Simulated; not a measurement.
**TiBr2: relaxation**

The task, for TiBr2: relax the crystal.

The COD entry's cell or inner coordinates are ideal or old and differ from later refinements, so a difference from it is no clean test against experiment.

Computed with an electronic-structure code (DFT r2SCAN, scalar-relativistic, plane waves, PAW, unless a step's input says otherwise).

1 further run of the same task is left out (for a known fault of the program).

## Step 1: The structure to begin with

Symmetry: P-3m1, No. 164, trigonal system. Conventional cell: a = 3.629 Å, b = 3.629 Å, c = 6.492 Å, α = 90.00°, β = 90.00°, γ = 120.00°. Ti (site symmetry -3m) is surrounded by 6 Br at 2.65 Å. Br (site symmetry 3m) is surrounded by 3 Ti at 2.65 Å.

Structure file:

```cif
data_structure
_symmetry_space_group_name_H-M 'P-3m1'
_symmetry_Int_Tables_number 164
_cell_length_a 3.6290
_cell_length_b 3.6290
_cell_length_c 6.4920
_cell_angle_alpha 90.000
_cell_angle_beta 90.000
_cell_angle_gamma 120.000
_cell_volume 74.04
loop_
_atom_site_label
_atom_site_type_symbol
_atom_site_symmetry_multiplicity
_atom_site_Wyckoff_symbol
_atom_site_fract_x
_atom_site_fract_y
_atom_site_fract_z
_atom_site_occupancy
Ti1 Ti 1 a 0.00000 0.00000 0.00000 1
Br1 Br 2 d 0.33333 0.66667 0.25000 1
```

The structure comes from the Crystallography Open Database.

## Step 2: Quick check of gap, pressure and forces

File input.yaml:

```yaml
crystal:
  lattice:
    - [3.629, 0.0, 0.0]
    - [-1.8145, 3.1428061903, 0.0]
    - [0.0, 0.0, 6.492]
  atoms:
    - { symbol: Ti, position: [0.0, 0.0, 0.0], spin: 1.0 }
    - { symbol: Br, position: [0.3333333333, 0.6666666667, 0.25] }
    - { symbol: Br, position: [0.6666666667, 0.3333333333, 0.75] }
basis:
  ecutwfc: 500
kpoints:
  mp_grid: { grid: [6, 6, 4] }
hamiltonian:
  xc: r2scan
scf:
  occupations: { method: gaussian, width: 0.1 }
  lower_state_search: "off"
output:
  forces: true
  stress: true
  eigenvalues: true
  populations: true
magnetization:
  spin_polarized: true
```

Command:

```sh
$ dft run input.yaml --threads 2 --pin off --max-ram 5120MiB --backend cpu --events-out ev --progress --plain --runs-dir out
```

What it wrote:

```text
Warning: RAYON_NUM_THREADS=2 ignored (pool sized by the plan → 2); use --threads N
Engine: dft, aarch64-unknown-linux-gnu
Pseudopotentials: kind: paw
Pseudopotential: Ti, paw, valence charge 12, recommended cutoff 500 eV (meta_gga), Ti.paw
Pseudopotential: Br, paw, valence charge 7, recommended cutoff 500 eV (meta_gga), Br.paw
Functional definition: r2SCAN
  parameter k0 = 0.174
  parameter k1 = 0.065
  parameter a1 = 4.9479
  exchange = r2scan_x(k0 = k0, k1 = k1, a1 = a1)
  correlation = r2scan_c
Crystal: 3 atoms, lattice volume = 74.043 Å³
Basis set: ecut = 500 eV, 1907 PW (Γ), exchange–correlation on 108×108×192 points (64 copies of the dense FFT grid, shifted against one another)
Bands: 18, of which v1, the nominal top of the filled ones, is band 13 counted from 1 (12 counted from 0)
Symmetry: 12 space group operations
Space group: P-3m1 (ITA 164), of the structure as read, at distance tolerance 4.2e-5 Å
Magnetic group: BNS 164.85 (UNI 1315), of the structure as read, at distance tolerance 4.2e-5 Å
k-points: 24 of 144
Non-local potential: Ti, projectors of the file, l = 0: 3, l = 1: 2, l = 2: 3, l = 3: 1
Non-local potential: Br, projectors of the file, l = 0: 2, l = 1: 2, l = 2: 2
PAW form: soft (Blöchl's): semilocal exchange-correlation on the pseudo side does not see the compensation charge
PAW frozen core: Ti, regenerated for the run's functional (the file was generated under x = pbe(κ = 0.804, μ = 0.2195149727645171), c = pbe(β = 0.06672455060314922))
PAW frozen core: Br, regenerated for the run's functional (the file was generated under x = pbe(κ = 0.804, μ = 0.2195149727645171), c = pbe(β = 0.06672455060314922))
PAW one-centre angular grid: Ti, 590 points (default); XC on 160 Gauss nodes
PAW one-centre angular grid: Br, 302 points (default); XC on 160 Gauss nodes
Initial density: superposition of atomic densities (chi_scale 0.1, normalization cell, long waves kept (reshape's long-wave potential 0.16 eV rms))
Starting moments: Σ|m| = 1 μB on 1 of 3 sites
Initial wavefunctions: pseudopotential atomic-orbital guess
Functional: x = r2scan, c = r2scan; τ floored in thin density (d = 2e-4 eV/Å³)
SCF iter   1: F=-8054.528661 eV  HF=-8098.704397 eV  |F-HF|=4.42e1  |Δ(HF+E_count)|=         —  Δρ=1.03e-1 (↑1.03e-1 ↓5.76e-2)  dr2=4.75e1  dr2_τ=2.40e-1  dr2_m=4.63e-1  M=1.660 μB ∫|m|=1.953 μB  β_m=1.00  ethr=3.10e-3  ⟨swp⟩=6.0  Hψ=4735  notcnv=0
preconditioner: auto → Kerker (q_TF=auto, 2.292 Å⁻¹)  [metal: Δε(μ)=0.021 eV  Ē_g=7.428 eV  σ=0.100 eV  W_gap=0.12  n_scr=22 (ndim 8)  ℏωp=18.3 eV  f_vac=0.012  D(μ)=5.22/eV (n_scr^D=54)]
spin=Collinear: Kerker preconditioning applied to the charge; magnetization (m = ρ↑ − ρ↓) channel mixes plain (no charge-response kernel on spin).
SCF iter   2: F=-8091.296004 eV  HF=-8094.347482 eV  |F-HF|=3.05e0  |Δ(HF+E_count)|=    4.36e0  Δρ=2.38e-2 (↑2.38e-2 ↓1.46e-2)  dr2=4.19e0  dr2_τ=9.68e-2  dr2_m=5.05e-2  M=1.985 μB ∫|m|=2.025 μB  β_m=1.00  ethr=3.10e-3  ⟨swp⟩=3.0  Hψ=2464  notcnv=0  defer=21  κ⁻¹=1.0e0(r=1)
SCF iter   3: F=-8092.762853 eV  HF=-8094.327611 eV  |F-HF|=1.56e0  |Δ(HF+E_count)|=   1.99e-2  Δρ=1.49e-2 (↑1.49e-2 ↓1.07e-2)  dr2=2.13e0  dr2_τ=3.11e-3  dr2_m=7.42e-3  M=2.000 μB ∫|m|=2.046 μB  β_m=1.00  ethr=3.10e-3  ⟨swp⟩=2.0  Hψ=1579  notcnv=0  defer=24  κ⁻¹=3.2e-3(r=2)
SCF iter   4: F=-8093.975641 eV  HF=-8093.987640 eV  |F-HF|=1.20e-2  |Δ(HF+E_count)|=   3.40e-1  Δρ=9.88e-3 (↑9.88e-3 ↓6.86e-3)  dr2=2.50e-1  dr2_τ=6.65e-3  dr2_m=4.43e-3  M=2.000 μB ∫|m|=2.038 μB  β_m=1.20  ethr=3.10e-3  ⟨swp⟩=3.1  Hψ=1852  notcnv=0  defer=24
Mixer restart at iter 4: flushing history
spin-set hold released at iteration 4 (site moments contracting): the magnetisation degrees of freedom join the quasi-Newton model from the next iteration; the mixer history was flushed
SCF iter   5: F=-8094.013746 eV  HF=-8094.043488 eV  |F-HF|=2.97e-2  |Δ(HF+E_count)|=   5.58e-2  Δρ=6.41e-3 (↑5.70e-3 ↓6.41e-3)  dr2=1.45e-1  dr2_τ=8.00e-4  dr2_m=1.80e-4  M=2.000 μB ∫|m|=2.052 μB  β_m=1.20  ethr=9.63e-4  ⟨swp⟩=2.0  Hψ=1536  notcnv=0  defer=24  κ⁻¹=1.0e0(r=1)
SCF iter   6: F=-8094.032138 eV  HF=-8094.044601 eV  |F-HF|=1.25e-2  |Δ(HF+E_count)|=   1.11e-3  Δρ=3.03e-3 (↑3.03e-3 ↓2.45e-3)  dr2=5.37e-2  dr2_τ=2.47e-4  dr2_m=6.21e-4  M=2.000 μB ∫|m|=2.064 μB  β_m=1.20  ethr=5.59e-4  ⟨swp⟩=2.0  Hψ=1296  notcnv=0  defer=24  κ⁻¹=8.2e-2(r=2)
SCF iter   7: F=-8094.033892 eV  HF=-8094.047849 eV  |F-HF|=1.40e-2  |Δ(HF+E_count)|=   3.25e-3  Δρ=2.64e-3 (↑2.64e-3 ↓2.10e-3)  dr2=4.53e-2  dr2_τ=1.36e-4  dr2_m=2.81e-4  M=2.000 μB ∫|m|=2.060 μB  β_m=1.20  ethr=2.07e-4  ⟨swp⟩=2.0  Hψ=1399  notcnv=0  defer=24  κ⁻¹=1.1e-2(r=3)
SCF iter   8: F=-8094.045048 eV  HF=-8094.050527 eV  |F-HF|=5.48e-3  |Δ(HF+E_count)|=   2.68e-3  Δρ=2.16e-3 (↑1.99e-3 ↓2.16e-3)  dr2=2.01e-2  dr2_τ=6.88e-5  dr2_m=3.31e-4  M=2.000 μB ∫|m|=2.056 μB  β_m=1.20  ethr=1.74e-4  ⟨swp⟩=2.0  Hψ=1793  notcnv=0  defer=24  κ⁻¹=5.1e-3(r=4)
SCF iter   9: F=-8094.051963 eV  HF=-8094.051918 eV  |F-HF|=4.48e-5  |Δ(HF+E_count)|=   1.39e-3  Δρ=1.65e-3 (↑1.36e-3 ↓1.65e-3)  dr2=5.04e-3  dr2_τ=6.54e-5  dr2_m=2.03e-4  M=2.000 μB ∫|m|=2.055 μB  β_m=1.20  ethr=7.73e-5  ⟨swp⟩=2.5  Hψ=1803  notcnv=0  defer=24  κ⁻¹=5.0e-3(r=5)
SCF iter  10: F=-8094.053675 eV  HF=-8094.053539 eV  |F-HF|=1.36e-4  |Δ(HF+E_count)|=   1.62e-3  Δρ=9.36e-4 (↑7.60e-4 ↓9.36e-4)  dr2=1.12e-3  dr2_τ=2.91e-5  dr2_m=1.96e-5  M=2.000 μB ∫|m|=2.056 μB  β_m=1.20  ethr=1.94e-5  ⟨swp⟩=2.5  Hψ=1726  notcnv=0  defer=24  κ⁻¹=1.6e-3(r=6)
SCF iter  11: F=-8094.054059 eV  HF=-8094.053926 eV  |F-HF|=1.33e-4  |Δ(HF+E_count)|=   3.87e-4  Δρ=4.42e-4 (↑4.42e-4 ↓3.80e-4)  dr2=2.16e-4  dr2_τ=7.18e-6  dr2_m=7.73e-6  M=2.000 μB ∫|m|=2.055 μB  β_m=1.20  ethr=4.31e-6  ⟨swp⟩=2.6  Hψ=1595  notcnv=0  defer=24  κ⁻¹=6.4e-4(r=7)
SCF iter  12: F=-8094.054123 eV  HF=-8094.054072 eV  |F-HF|=5.09e-5  |Δ(HF+E_count)|=   1.46e-4  Δρ=1.66e-4 (↑1.06e-4 ↓1.66e-4)  dr2=2.54e-5  dr2_τ=1.26e-6  dr2_m=4.00e-6  M=2.000 μB ∫|m|=2.055 μB  β_m=1.20  ethr=8.31e-7  ⟨swp⟩=2.1  Hψ=1618  notcnv=0  defer=24  κ⁻¹=3.9e-4(r=8)
SCF iter  13: F=-8094.054131 eV  HF=-8094.054121 eV  |F-HF|=9.80e-6  |Δ(HF+E_count)|=   4.89e-5  Δρ=9.12e-5 (↑9.12e-5 ↓8.50e-5)  dr2=1.49e-5  dr2_τ=3.93e-7  dr2_m=8.35e-7  M=2.000 μB ∫|m|=2.055 μB  β_m=1.20  ethr=9.76e-8  ⟨swp⟩=2.1  Hψ=1461  notcnv=0  defer=24  κ⁻¹=2.6e-5(r=8)
SCF iter  14: F=-8094.054133 eV  HF=-8094.054131 eV  |F-HF|=1.94e-6  |Δ(HF+E_count)|=   1.06e-5  Δρ=3.62e-5 (↑3.62e-5 ↓3.41e-5)  dr2=4.02e-6  dr2_τ=4.06e-8  dr2_m=5.07e-8  M=2.000 μB ∫|m|=2.055 μB  β_m=1.20  ethr=5.75e-8  ⟨swp⟩=2.1  Hψ=1382  notcnv=0  defer=24  κ⁻¹=3.7e-5(r=8)
SCF iter  15: F=-8094.054134 eV  HF=-8094.054133 eV  |F-HF|=6.30e-7  |Δ(HF+E_count)|=   1.72e-6  Δρ=2.36e-5 (↑2.36e-5 ↓2.08e-5)  dr2=1.20e-6  dr2_τ=1.84e-8  dr2_m=6.39e-8  M=2.000 μB ∫|m|=2.055 μB  β_m=1.20  ethr=1.55e-8  ⟨swp⟩=2.6  Hψ=1384  notcnv=0  defer=24  κ⁻¹=2.2e-5(r=8)
SCF iter  16: F=-8094.054134 eV  HF=-8094.054134 eV  |F-HF|=6.90e-8  |Δ(HF+E_count)|=   7.32e-7  Δρ=1.31e-5 (↑1.31e-5 ↓1.01e-5)  dr2=2.88e-7  dr2_τ=1.38e-8  dr2_m=1.05e-8  M=2.000 μB ∫|m|=2.055 μB  β_m=1.20  ethr=4.63e-9  ⟨swp⟩=2.1  Hψ=1465  notcnv=0  defer=24  κ⁻¹=1.1e-5(r=8)
SCF iter  17: F=-8094.054134 eV  HF=-8094.054134 eV  |F-HF|=9.87e-9  |Δ(HF+E_count)|=   7.92e-8  Δρ=8.32e-6 (↑8.32e-6 ↓8.20e-6)  dr2=1.55e-7  dr2_τ=6.30e-9  dr2_m=1.19e-9  M=2.000 μB ∫|m|=2.055 μB  β_m=1.20  ethr=3.85e-10  ⟨swp⟩=8.1  Hψ=4175  notcnv=0  κ⁻¹=6.1e-6(r=8)
SCF iter  18: F=-8094.054134 eV  HF=-8094.054134 eV  |F-HF|=1.84e-8  |Δ(HF+E_count)|=   5.45e-8  Δρ=3.06e-6 (↑2.86e-6 ↓3.06e-6)  dr2=1.51e-8  dr2_τ=6.11e-10  dr2_m=1.66e-9  M=2.000 μB ∫|m|=2.055 μB  ethr=3.85e-10  ⟨swp⟩=5.0  Hψ=3452  notcnv=0
SCF 1 converged in 18 iterations: F = -8094.054134 eV  dr2 = 1.51e-8
this state was not tested for a lower state beside it, because the mixer in use, unlike msr1, does not test its closes by its own steps (another_mixer; see scf.mixing.algorithm and scf.lower_state_search)
SCF converged after 18 iterations
Magnetization: 2.0000 μB (14.0000 up, 12.0000 down)
Absolute magnetization: 2.0542 μB (∫|ρ↑−ρ↓|, with the PAW one-centre terms)
Spin contamination: 0.0080 ħ² per cell (⟨S²⟩ above its minimum at these occupations)
Per-site moments (μB) at R_I (Å): [(1.5398993262422545, 1.0932424653831296), (0.011846104770837047, 1.0932424653831296), (0.011846104770837135, 1.0932424653831299)]
Free energy (F): -8094.054134 eV
Harris-Foulkes:  -8094.054134 eV  (|F-HF|=1.84e-8)
Internal energy: -8094.044807 eV  (E = F + TS)
E sigma→0 (E₀):  -8094.049470 eV
Entropy (-TS):   -0.009327 eV (-3.109 meV/atom)
Fermi energy:    7.895499 eV
--- Per-component energies (eV) ---
  E_band       = -256.364135
  E_kinetic    = 543.624277
  E_local      = -1887.774551  (includes V_loc(G=0)·N_el)
  E_nonlocal   = 153.214128
  E_hartree    = 741.175344
  E_xc         = -595.505568
  E_vxc        = -362.682556  (∫ρ·V_xc dr)
  E_paw        = -5600.137054  (= ΣΔE_a)
  E_vpaw       = -205.491310  (= ΣTr[D̂ρ^β])
  E_aug_tail   = 0.000098  (compensation charges beyond the density's cutoff)
  E_vtau       = 20.393370  (kinetic-family band-sum trace: ∫τ·v_τ [+ j·A + Jᵃ·Aᵃ] dr)
  E_ewald      = -1448.071637
  E_core_change = -0.569845  (= ΣΔE_core)
  E_smearing   = -0.009327  (= −TS)
  E_closure    = 0.000000  (closes the sum)
  Σ components = -8094.054134   (vs F -8094.054134, Δ=0.00e0)
--- Forces (eV/Å), atoms counted from 1 ---
  atom   1  Ti     0.00000000     0.00000000     0.00000000
  atom   2  Br     0.00000000    -0.00000000     0.00054681
  atom   3  Br     0.00000000     0.00000000    -0.00054681
  max |Σ_I F_I| component: 0.00e0 eV/Å
--- Stress (GPa, compression-positive) ---
        3.602064      -0.000000       0.000000
        0.000000       3.602064      -0.000000
        0.000000      -0.000000       1.001463
  P = ⅓ Tr σ = 2.7352 GPa (27.352 kbar)
--- Band table (eV; the first three rows and the last of 48) ---
  k-point 0 ↑: bands = ["-52.3888", "-27.7642", "-27.6699", "-27.6699", "-10.2415", "-9.5844", "0.4732", "3.3766", "3.3766", "3.9467", "4.5059", "4.5059", "7.0258", "7.0258", "7.4539", "9.6687", "9.6687", "10.4143"]
  k-point 1 ↑: bands = ["-52.3888", "-27.7642", "-27.6699", "-27.6699", "-10.1741", "-9.6682", "0.8031", "3.2995", "3.4041", "3.4041", "4.4597", "4.4597", "7.0222", "7.0222", "7.5946", "9.7266", "9.7266", "11.0688"]
  k-point 2 ↑: bands = ["-52.3888", "-27.7642", "-27.6699", "-27.6699", "-10.0724", "-9.7863", "1.3634", "2.4818", "3.4338", "3.4338", "4.4114", "4.4114", "7.0186", "7.0186", "7.6811", "9.7854", "9.7854", "12.0281"]
  k-point 23 ↓: bands = ["-50.5321", "-26.0806", "-25.6853", "-25.6853", "-9.2643", "-9.2643", "1.6167", "1.6167", "1.7940", "2.2393", "3.0281", "3.0281", "9.9549", "10.1209", "10.1209", "10.9330", "10.9330", "13.9921"]
--- Löwdin populations: 3 sites ---
  site symbol       q [e]    m [muB]
     0     Ti     11.3501     1.9655
     1     Br      7.2606    -0.0028
     2     Br      7.2606    -0.0028
  spilling = 0.004947 (of n_electrons = 26.000000)
```

It took 9.8 s on 2 threads of Arm Neoverse V2, shared host; peak memory 0.54 GiB.

By site:

```
atom  moment in the atom's sphere (μB)  Löwdin electrons
 Ti1                              1.54             11.35
 Br2                              0.01              7.26
 Br3                              0.01              7.26
```

The probe gives pressure 2.7 GPa, largest force 0.00 eV/Å, gap on this mesh none (metal). The gap decides the next run's mesh: 12×12×6 points.

[end of part 1 of 3]
